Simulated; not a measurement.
**CH₃FSeSi: single points with varied inputs**

How do the results and run time of CH₃FSeSi respond when the settings are drawn wide?

Computed with an electronic-structure code, Gaussian basis. Level: the settings change from run to run.

### Step 1. The geometry

An earlier PBE0-D4 in a triple-zeta def2 set relaxation fixed the geometry.

SMILES `F[SiH]1C[Se]1`, 7 atoms, charge 0, spin multiplicity 1.

Atoms are counted from 1 here; the program's logs count them from 0.

Bond lengths: F1–Si2 1.590 Å, Si2–C3 1.822 Å, Si2–Se4 2.199 Å, Si2–H5 1.472 Å, C3–Se4 2.048 Å, C3–H6 1.085 Å, C3–H7 1.085 Å. Angles: F1–Si2–C3 118.3°, F1–Si2–Se4 120.5°, F1–Si2–H5 107.6°, C3–Si2–Se4 60.4°, C3–Si2–H5 122.7°, Se4–Si2–H5 121.3°, Si2–C3–Se4 69.0°, Si2–C3–H6 119.7°, Si2–C3–H7 121.7°, Se4–C3–H6 111.1°, Se4–C3–H7 111.8°, H6–C3–H7 113.8°, Si2–Se4–C3 50.7°.

### Step 2. PBEsol/cc-pVTZ

Set apart from the defaults: charge -1, multiplicity 2, restricted open-shell orbitals.

File in.yaml:

```yaml
crystal:
  periodic: [false, false, false]
  atoms:
    - {symbol: F, position_ang: [0.460053, -1.736210, -1.209649]}
    - {symbol: Si, position_ang: [-0.114886, -0.878254, -0.001023]}
    - {symbol: C, position_ang: [-0.006425, 0.938066, -0.102173]}
    - {symbol: Se, position_ang: [1.245658, 0.206330, 1.343638]}
    - {symbol: H, position_ang: [-1.304356, -1.576082, 0.513866]}
    - {symbol: H, position_ang: [0.555828, 1.399322, -0.907864]}
    - {symbol: H, position_ang: [-0.774673, 1.578928, 0.317605]}
basis:
  gaussian: {orbitals: cc-pVTZ}
total_charge: -1
magnetization: {spin_polarized: false, initial_magnetization: 1}
hamiltonian: {xc: {name: PBEsol}}
output: {forces: true}
```

The run is started by

```sh
> dft run in.yaml --threads 2 --pin off --events-out ev --progress --plain --max-ram 4352MiB
```

Output, shortened:

```text
Functional definition: PBEsol
  name "PBEsol"
  cite "Perdew et al., Phys. Rev. Lett. 100, 136406 (2008) doi:10.1103/PhysRevLett.100.136406"
  cite "Perdew, Burke & Ernzerhof, Phys. Rev. Lett. 77, 3865 (1996) doi:10.1103/PhysRevLett.77.3865"
  parent pbesol
[...]
1145 factors; their error is unknown
[...]
mean field -76944.68214750 eV, -2827.6649139418 hartree, gradient 9.8e-6 eV, S^2 0.750000; 10 other end points of the search recorded, 0 dependent functions left out
[...]
reference -76944.68218312 eV, -2827.6649152508 hartree; 34, 33 occupied and 145, 146 virtual orbitals, 1145 factors
Total energy: -76944.68218312 eV, -2827.6649152508 hartree
Atom 0 at     0.460053    -1.736210    -1.209649 Å, force     0.487265    -1.325679    -1.664216 eV/Å
Atom 1 at    -0.114886    -0.878254    -0.001023 Å, force     0.187645     1.501514     0.687391 eV/Å
Atom 2 at    -0.006425     0.938066    -0.102173 Å, force    -1.684138     0.501550    -1.708717 eV/Å
Atom 3 at     1.245658     0.206330     1.343638 Å, force     2.275537    -0.812272     2.733571 eV/Å
Atom 4 at    -1.304356    -1.576082     0.513866 Å, force    -0.883614    -0.525510     0.345034 eV/Å
Atom 5 at     0.555828     1.399322    -0.907864 Å, force     0.165014     0.196324    -0.423740 eV/Å
Atom 6 at    -0.774673     1.578928     0.317605 Å, force    -0.547708     0.464073     0.030677 eV/Å
Dipole moment:    -0.081785    -0.127531    -0.096515 e Å
```

It took 15 s on 2 threads of Arm Neoverse V1, shared host; peak memory 0.34 GiB.

Largest force 3.648 eV/Å.

### Step 3. wPBEh/def2-TZVP

Set apart from the defaults: a point charge of 1.00 e beside it.

Changes to in.yaml since step 2:

```diff
@@ -11,6 +11,4 @@
 basis:
-  gaussian: {orbitals: cc-pVTZ}
-total_charge: -1
-magnetization: {spin_polarized: false, initial_magnetization: 1}
-hamiltonian: {xc: {name: PBEsol}}
+  gaussian: {orbitals: def2-TZVP, point_charges: [{charge: 1.00, position_ang: [4.377, 0.936, 0.288]}]}
+hamiltonian: {xc: {name: wPBEh}}
 output: {forces: true}
```

Launched as before.

Output, shortened:

```text
Functional definition: wPBEh
  name "wPBEh"
  cite "Heyd, Scuseria & Ernzerhof, J. Chem. Phys. 118, 8207 (2003) doi:10.1063/1.1564060"
  cite "Krukau, Vydrov, Izmaylov & Scuseria, J. Chem. Phys. 125, 224106 (2006) doi:10.1063/1.2404663"
  cite "Heyd & Scuseria, J. Chem. Phys. 120, 7274 (2004) doi:10.1063/1.1668634"
  cite "Ernzerhof & Perdew, J. Chem. Phys. 109, 3313 (1998) doi:10.1063/1.476928"
  cite "Perdew, Burke & Ernzerhof, Phys. Rev. Lett. 77, 3865 (1996) doi:10.1103/PhysRevLett.77.3865"
  parent pbe
[...]
1148 factors; their error is unknown
72 factors; integrals over basis functions are off by at most 4.5e-7 eV
[...]
mean field -77019.81357132 eV, -2830.4259428415 hartree, gradient 4.6e-5 eV, S^2 0.000000; 0 other end points of the search recorded, 0 dependent functions left out
[...]
reference -77019.81360633 eV, -2830.4259441279 hartree; 33, 33 occupied and 132, 132 virtual orbitals, 1148 factors
Total energy: -77019.81360633 eV, -2830.4259441279 hartree
Atom 0 at     0.460053    -1.736210    -1.209649 Å, force     0.096760     0.209713     0.190497 eV/Å
Atom 1 at    -0.114886    -0.878254    -0.001023 Å, force    -0.543578    -0.506541    -0.685918 eV/Å
Atom 2 at    -0.006425     0.938066    -0.102173 Å, force     0.040677     0.017727    -0.096638 eV/Å
Atom 3 at     1.245658     0.206330     1.343638 Å, force     0.876885     0.395480     0.247874 eV/Å
Atom 4 at    -1.304356    -1.576082     0.513866 Å, force     0.131162     0.083400     0.121378 eV/Å
Atom 5 at     0.555828     1.399322    -0.907864 Å, force    -0.090803    -0.014122    -0.014808 eV/Å
Atom 6 at    -0.774673     1.578928     0.317605 Å, force     0.036508    -0.004241     0.055910 eV/Å
Dipole moment:    -0.857110    -0.019199    -0.104815 e Å
```

It took 5.5 s on 2 threads of Arm Neoverse V1, shared host; peak memory 0.41 GiB.

Largest force 1.011 eV/Å, dipole 4.15 D.

### Step 4. rPW86-PBE/def2-mTZVP

Changes to in.yaml since step 3:

```diff
@@ -11,4 +11,3 @@
 basis:
-  gaussian: {orbitals: def2-TZVP, point_charges: [{charge: 1.00, position_ang: [4.377, 0.936, 0.288]}]}
-hamiltonian: {xc: {name: wPBEh}}
-output: {forces: true}
+  gaussian: {orbitals: def2-mTZVP}
+hamiltonian: {xc: {name: rPW86-PBE}}
```

Launched as before.

Output:

```text
Functional definition: rPW86-PBE
  name "rPW86-PBE"
  cite "Murray, Lee & Langreth, J. Chem. Theory Comput. 5, 2754 (2009) doi:10.1021/ct900365q"
  cite "Perdew, Burke & Ernzerhof, Phys. Rev. Lett. 77, 3865 (1996) doi:10.1103/PhysRevLett.77.3865"
  parent pbe
  exchange = rpw86_x
  correlation = pbe_c
1043 factors; their error is unknown
mean field evaluation 1: about -77058.3660 eV, gradient 7.7e1 eV
mean field evaluation 2: about -77025.9518 eV, gradient 1.3e2 eV
mean field evaluation 4: about -77070.0394 eV, gradient 1.5e1 eV
mean field evaluation 8: about -77070.5339 eV, gradient 7.4e-2 eV
mean field evaluation 16: about -77070.4874 eV, gradient 9.0e-5 eV
mean field -77070.48743719 eV, -2832.2881730641 hartree, gradient 1.4e-5 eV, S^2 0.000000; 0 other end points of the search recorded, 0 dependent functions left out
reference -77070.48753459 eV, -2832.2881766434 hartree; 33, 33 occupied and 72, 72 virtual orbitals, 1043 factors
Total energy: -77070.48753459 eV, -2832.2881766434 hartree
```

Wall time 3.6 s (2 threads of Arm Neoverse V1, shared host).

### Step 5. wB97X/def2-mTZVP

Set apart from the defaults: the search for lower states set to light.

Changes to in.yaml since step 4:

```diff
@@ -12,2 +12,4 @@
   gaussian: {orbitals: def2-mTZVP}
-hamiltonian: {xc: {name: rPW86-PBE}}
+hamiltonian: {xc: {name: wB97X}}
+scf: {lower_state_search: light}
+output: {forces: true}
```

The command is unchanged.

Output, shortened:

```text
Functional definition: wB97X
  name "wB97X"
  cite "Chai & Head-Gordon, J. Chem. Phys. 128, 084106 (2008) doi:10.1063/1.2834918"
  cite "Becke, J. Chem. Phys. 107, 8554 (1997) doi:10.1063/1.475007"
[...]
  # The coefficients of nought are those of the uniform gas.
[...]
      + exact_x_lr(omega)
[...]
      + integral(e_c_pw_opposite_spin*poly(b97_u_opposite, 1, cos1, cos2, cos3, cos4))
937 factors; integrals over basis functions are off by at most 1.2e-3 eV
265 factors; integrals over basis functions are off by at most 4.9e-6 eV
[...]
mean field -77032.88423519 eV, -2830.9062808788 hartree, gradient 2.6e-5 eV, S^2 0.000000; 0 other end points of the search recorded, 0 dependent functions left out
[...]
reference -77032.88420585 eV, -2830.9062798008 hartree; 33, 33 occupied and 72, 72 virtual orbitals, 937 factors
Total energy: -77032.88420585 eV, -2830.9062798008 hartree
Atom 0 at     0.460053    -1.736210    -1.209649 Å, force     0.163067    -0.215274    -0.317568 eV/Å
Atom 1 at    -0.114886    -0.878254    -0.001023 Å, force    -0.257723     0.091595     0.358629 eV/Å
Atom 2 at    -0.006425     0.938066    -0.102173 Å, force     0.105887     0.072051     0.092788 eV/Å
Atom 3 at     1.245658     0.206330     1.343638 Å, force    -0.060906     0.025231    -0.083940 eV/Å
Atom 4 at    -1.304356    -1.576082     0.513866 Å, force     0.080026     0.049654    -0.029231 eV/Å
Atom 5 at     0.555828     1.399322    -0.907864 Å, force    -0.058136    -0.006216     0.038624 eV/Å
Atom 6 at    -0.774673     1.578928     0.317605 Å, force     0.027785    -0.017040    -0.059302 eV/Å
Dipole moment:    -0.350956     0.122352    -0.042978 e Å
```

Run time: 6.5 s. Hardware: 2 threads of Arm Neoverse V1, shared host; peak memory 0.28 GiB.

Largest force 0.451 eV/Å, dipole 1.80 D.

### Step 6. SVWN5/6-31G*

This run has coordinates scaled by 0.92.

File in.yaml:

```yaml
crystal:
  periodic: [false, false, false]
  atoms:
    - {symbol: F, position_ang: [0.423249, -1.597313, -1.112877]}
    - {symbol: Si, position_ang: [-0.105695, -0.807994, -0.000941]}
    - {symbol: C, position_ang: [-0.005911, 0.863021, -0.093999]}
    - {symbol: Se, position_ang: [1.146006, 0.189824, 1.236147]}
    - {symbol: H, position_ang: [-1.200007, -1.449996, 0.472757]}
    - {symbol: H, position_ang: [0.511362, 1.287377, -0.835235]}
    - {symbol: H, position_ang: [-0.712699, 1.452613, 0.292197]}
basis:
  gaussian: {orbitals: "6-31G*"}
hamiltonian: {xc: {name: SVWN5}}
```

Same command.

Output:

```text
Functional definition: SVWN5
  name "SVWN5"
  cite "Dirac, Proc. Camb. Phil. Soc. 26, 376 (1930) doi:10.1017/S0305004100016108"
  cite "Slater, Phys. Rev. 81, 385 (1951) doi:10.1103/PhysRev.81.385"
  cite "Vosko, Wilk & Nusair, Can. J. Phys. 58, 1200 (1980) doi:10.1139/p80-159"
  exchange = slater_x
  correlation = vwn5_c
997 factors; their error is unknown
mean field evaluation 1: about -76860.9451 eV, gradient 6.5e1 eV
mean field evaluation 2: about -76842.9859 eV, gradient 1.0e2 eV
mean field evaluation 4: about -76869.8275 eV, gradient 7.3e0 eV
mean field evaluation 8: about -76869.9754 eV, gradient 1.7e-1 eV
mean field evaluation 16: about -76869.8920 eV, gradient 9.4e-5 eV
mean field -76869.89198753 eV, -2824.9164262577 hartree, gradient 4.1e-5 eV, S^2 0.000000; 0 other end points of the search recorded, 0 dependent functions left out
reference -76869.89201745 eV, -2824.9164273571 hartree; 33, 33 occupied and 57, 57 virtual orbitals, 997 factors
Total energy: -76869.89201745 eV, -2824.9164273571 hartree
```

Run time: 0.75 s. Hardware: 2 threads of Arm Neoverse V1, shared host.

### Step 7. wB97X-V/def2-mTZVP

Set apart from the defaults: charge -1, multiplicity 2, a point charge of 1.00 e beside it, relativity set to scalar, the search for lower states set to light.

File in.yaml:

```yaml
crystal:
  periodic: [false, false, false]
  atoms:
    - {symbol: F, position_ang: [0.460053, -1.736210, -1.209649]}
    - {symbol: Si, position_ang: [-0.114886, -0.878254, -0.001023]}
    - {symbol: C, position_ang: [-0.006425, 0.938066, -0.102173]}
    - {symbol: Se, position_ang: [1.245658, 0.206330, 1.343638]}
    - {symbol: H, position_ang: [-1.304356, -1.576082, 0.513866]}
    - {symbol: H, position_ang: [0.555828, 1.399322, -0.907864]}
    - {symbol: H, position_ang: [-0.774673, 1.578928, 0.317605]}
basis:
  gaussian: {orbitals: def2-mTZVP, point_charges: [{charge: 1.00, position_ang: [4.835, 0.003, -0.910]}]}
total_charge: -1
magnetization: {spin_polarized: true, initial_magnetization: 1}
hamiltonian: {xc: {name: wB97X-V}, pseudopotentials: {relativity: scalar}}
scf: {lower_state_search: light}
output: {forces: true}
```

The command is unchanged.

Output, shortened:

```text
Functional definition: wB97X-V
  name "wB97X-V"
  cite "Mardirossian & Head-Gordon, Phys. Chem. Chem. Phys. 16, 9904 (2014) doi:10.1039/C3CP54374A"
  cite "Becke, J. Chem. Phys. 107, 8554 (1997) doi:10.1063/1.475007"
  cite "Vydrov & Van Voorhis, J. Chem. Phys. 133, 244103 (2010) doi:10.1063/1.3521275"
[...]
      + integral(e_c_pw_opposite_spin*poly(b97_u_opposite, cos0, cos1)) + vv10(b, c)
930 factors; integrals over basis functions are off by at most 1.2e-3 eV
265 factors; integrals over basis functions are off by at most 5.3e-6 eV
[...]
mean field -77641.76824293 eV, -2853.2823554471 hartree, gradient 1.8e-5 eV, S^2 0.754419; 4 other end points of the search recorded, 0 dependent functions left out
[...]
reference -77641.76824204 eV, -2853.2823554141 hartree; 34, 33 occupied and 71, 72 virtual orbitals, 930 factors
Total energy: -77641.76824204 eV, -2853.2823554141 hartree
Relativity: scalar
Atom 0 at     0.460053    -1.736210    -1.209649 Å, force     0.478732    -1.044514    -1.362603 eV/Å
Atom 1 at    -0.114886    -0.878254    -0.001023 Å, force    -0.062526     1.649016     1.158567 eV/Å
Atom 2 at    -0.006425     0.938066    -0.102173 Å, force    -2.581875     0.907462    -2.735954 eV/Å
Atom 3 at     1.245658     0.206330     1.343638 Å, force     3.463773    -1.625265     2.935307 eV/Å
Atom 4 at    -1.304356    -1.576082     0.513866 Å, force    -0.264985    -0.261617     0.006705 eV/Å
Atom 5 at     0.555828     1.399322    -0.907864 Å, force    -0.012228     0.160170    -0.249632 eV/Å
Atom 6 at    -0.774673     1.578928     0.317605 Å, force    -0.301009     0.236857    -0.144314 eV/Å
Dipole moment:    -0.626464    -0.160446    -0.161720 e Å
```

Wall time 26 s (2 threads of Arm Neoverse V1, shared host); peak memory 0.48 GiB.

Largest force 4.822 eV/Å, ⟨S²⟩ 0.754.

### Step 8. HF/cc-pVTZ-DK

Set apart from the defaults: charge +1, multiplicity 2.

Changes to in.yaml since step 7:

```diff
@@ -11,7 +11,5 @@
 basis:
-  gaussian: {orbitals: def2-mTZVP, point_charges: [{charge: 1.00, position_ang: [4.835, 0.003, -0.910]}]}
-total_charge: -1
+  gaussian: {orbitals: cc-pVTZ-DK}
+total_charge: 1
 magnetization: {spin_polarized: true, initial_magnetization: 1}
-hamiltonian: {xc: {name: wB97X-V}, pseudopotentials: {relativity: scalar}}
-scf: {lower_state_search: light}
-output: {forces: true}
+hamiltonian: {xc: {name: HF}}
```

Launched as before.

Output:

```text
Functional definition: HF
  name "HF"
  cite "Fock, Z. Phys. 61, 126 (1930) doi:10.1007/BF01340294"
  parent pbe
  exchange = exact_x
  correlation = 0
1446 factors; their error is unknown
mean field evaluation 1: about -77725.0306 eV, gradient 3.8e1 eV
mean field evaluation 2: about -77728.7731 eV, gradient 2.7e1 eV
mean field evaluation 4: about -77731.0049 eV, gradient 9.7e-1 eV
mean field evaluation 8: about -77731.0212 eV, gradient 1.4e-1 eV
mean field evaluation 16: about -77732.5731 eV, gradient 8.8e-4 eV
mean field evaluation 32: about -77730.7768 eV, gradient 1.6e0 eV
mean field -77732.57306594 eV, -2856.6193711430 hartree, gradient 1.6e-5 eV, S^2 0.766211; 0 other end points of the search recorded, 0 dependent functions left out
reference -77732.57306594 eV, -2856.6193711430 hartree; 33, 32 occupied and 146, 147 virtual orbitals, 1446 factors
Total energy: -77732.57306594 eV, -2856.6193711430 hartree
Relativity: scalar
```

Run time: 9 s. Hardware: 2 threads of Arm Neoverse V1, shared host; peak memory 0.59 GiB.

⟨S²⟩ 0.766.

### Step 9. B3LYP/cc-pVDZ

This run has charge -1, multiplicity 2.

Changes to in.yaml since step 8:

```diff
@@ -11,5 +11,6 @@
 basis:
-  gaussian: {orbitals: cc-pVTZ-DK}
-total_charge: 1
+  gaussian: {orbitals: cc-pVDZ}
+total_charge: -1
 magnetization: {spin_polarized: true, initial_magnetization: 1}
-hamiltonian: {xc: {name: HF}}
+hamiltonian: {xc: {name: B3LYP}}
+output: {forces: true}
```

Same command.

Output, shortened:

```text
Functional definition: B3LYP
  name "B3LYP"
  cite "Stephens, Devlin, Chabalowski & Frisch, J. Phys. Chem. 98, 11623 (1994) doi:10.1021/j100096a001"
  cite "Becke, Phys. Rev. A 38, 3098 (1988) doi:10.1103/PhysRevA.38.3098"
  cite "Lee, Yang & Parr, Phys. Rev. B 37, 785 (1988) doi:10.1103/PhysRevB.37.785"
  cite "Vosko, Wilk & Nusair, Can. J. Phys. 58, 1200 (1980) doi:10.1139/p80-159"
[...]
901 factors; integrals over basis functions are off by at most 7.9e-4 eV
[...]
mean field -77030.34072277 eV, -2830.8128085216 hartree, gradient 1.2e-5 eV, S^2 0.752504; 5 other end points of the search recorded, 0 dependent functions left out
[...]
reference -77030.34096511 eV, -2830.8128174275 hartree; 34, 33 occupied and 54, 55 virtual orbitals, 901 factors
Total energy: -77030.34096511 eV, -2830.8128174275 hartree
Atom 0 at     0.460053    -1.736210    -1.209649 Å, force     0.857931    -2.041049    -2.885116 eV/Å
Atom 1 at    -0.114886    -0.878254    -0.001023 Å, force    -0.314603     1.657250     1.803738 eV/Å
Atom 2 at    -0.006425     0.938066    -0.102173 Å, force    -2.120073     0.821288    -2.225299 eV/Å
Atom 3 at     1.245658     0.206330     1.343638 Å, force     3.127859    -0.732817     3.634754 eV/Å
Atom 4 at    -1.304356    -1.576082     0.513866 Å, force    -1.073566    -0.517409     0.189234 eV/Å
Atom 5 at     0.555828     1.399322    -0.907864 Å, force     0.164780     0.266063    -0.514671 eV/Å
Atom 6 at    -0.774673     1.578928     0.317605 Å, force    -0.642328     0.546674    -0.002640 eV/Å
Dipole moment:    -0.071133    -0.089273    -0.056739 e Å
```

Wall time 7 s (2 threads of Arm Neoverse V1, shared host); peak memory 0.28 GiB.

Largest force 4.851 eV/Å, ⟨S²⟩ 0.753.

### Step 10. wB97/STO-3G

Options: unrestricted orbitals, atoms shaken by 0.03 Å, relativity set to none, high accuracy.

File in.yaml:

```yaml
crystal:
  periodic: [false, false, false]
  atoms:
    - {symbol: F, position_ang: [0.453770, -1.775888, -1.173841]}
    - {symbol: Si, position_ang: [-0.080927, -0.864090, -0.022929]}
    - {symbol: C, position_ang: [0.040188, 0.865404, -0.133524]}
    - {symbol: Se, position_ang: [1.262989, 0.221088, 1.321590]}
    - {symbol: H, position_ang: [-1.297576, -1.624985, 0.508239]}
    - {symbol: H, position_ang: [0.560036, 1.364507, -0.946506]}
    - {symbol: H, position_ang: [-0.771896, 1.549593, 0.314103]}
basis:
  gaussian: {orbitals: STO-3G}
magnetization: {spin_polarized: true, initial_magnetization: 0}
hamiltonian: {xc: {name: wB97}, pseudopotentials: {relativity: none}}
accuracy: high
```

Same command.

Output, shortened:

```text
Functional definition: wB97
  name "wB97"
  cite "Chai & Head-Gordon, J. Chem. Phys. 128, 084106 (2008) doi:10.1063/1.2834918"
  cite "Becke, J. Chem. Phys. 107, 8554 (1997) doi:10.1063/1.475007"
[...]
  # The coefficients of nought are those of the uniform gas.
[...]
      + integral(e_c_pw_opposite_spin*poly(b97_u_opposite, 1, cos1, cos2, cos3, cos4))
716 factors; integrals over basis functions are off by at most 2.6e-8 eV
275 factors; integrals over basis functions are off by at most 1.6e-9 eV
[...]
mean field -76163.32284761 eV, -2798.9504892954 hartree, gradient 7.3e-8 eV, S^2 0.000000; 0 other end points of the search recorded, 0 dependent functions left out
reference -76163.32284707 eV, -2798.9504892753 hartree; 33, 33 occupied and 7, 7 virtual orbitals, 716 factors
Total energy: -76163.32284707 eV, -2798.9504892753 hartree
```

Run time: 14 s. Hardware: 2 threads of Arm Neoverse V1, shared host; peak memory 0.61 GiB.

⟨S²⟩ 0.000.

### Step 11. All runs side by side

```csv
level,charge,multiplicity,geometry,functions,energy (eV),time
PBEsol/cc-pVTZ,-1,2,relaxed,179,-76944.682,15 s
wPBEh/def2-TZVP,0,1,"relaxed, point charge",165,-77019.814,5.5 s
rPW86-PBE/def2-mTZVP,0,1,relaxed,105,-77070.488,3.6 s
wB97X/def2-mTZVP,0,1,relaxed,105,-77032.884,6.5 s
SVWN5/6-31G*,0,1,scaled,90,-76869.892,0.75 s
wB97X-V/def2-mTZVP,-1,2,"relaxed, point charge",105,-77641.768,26 s
HF/cc-pVTZ-DK,1,2,relaxed,179,-77732.573,9 s
B3LYP/cc-pVDZ,-1,2,relaxed,88,-77030.341,7 s
wB97/STO-3G,0,1,shaken,40,-76163.323,14 s
```

### Step 12. Summary of results

| quantity | value |
| --- | --- |
| runs | 9 |
| quickest | SVWN5/6-31G*, 0.75 s |
| slowest | wB97X-V/def2-mTZVP, 26 s |
| spread of total energies, same state and geometry | 37.6 eV |

What this shows: wB97X-V/def2-mTZVP took 34 times as long as SVWN5/6-31G*. The jobs differ in tasks and options as well as level. The totals spread over 38 eV; they can't be compared across methods or bases. At the PBE0-D4/def2-TZVP geometry and in the same state, runs without warnings or point charges leave forces up to 0.45 eV/Å (wB97X/def2-mTZVP).
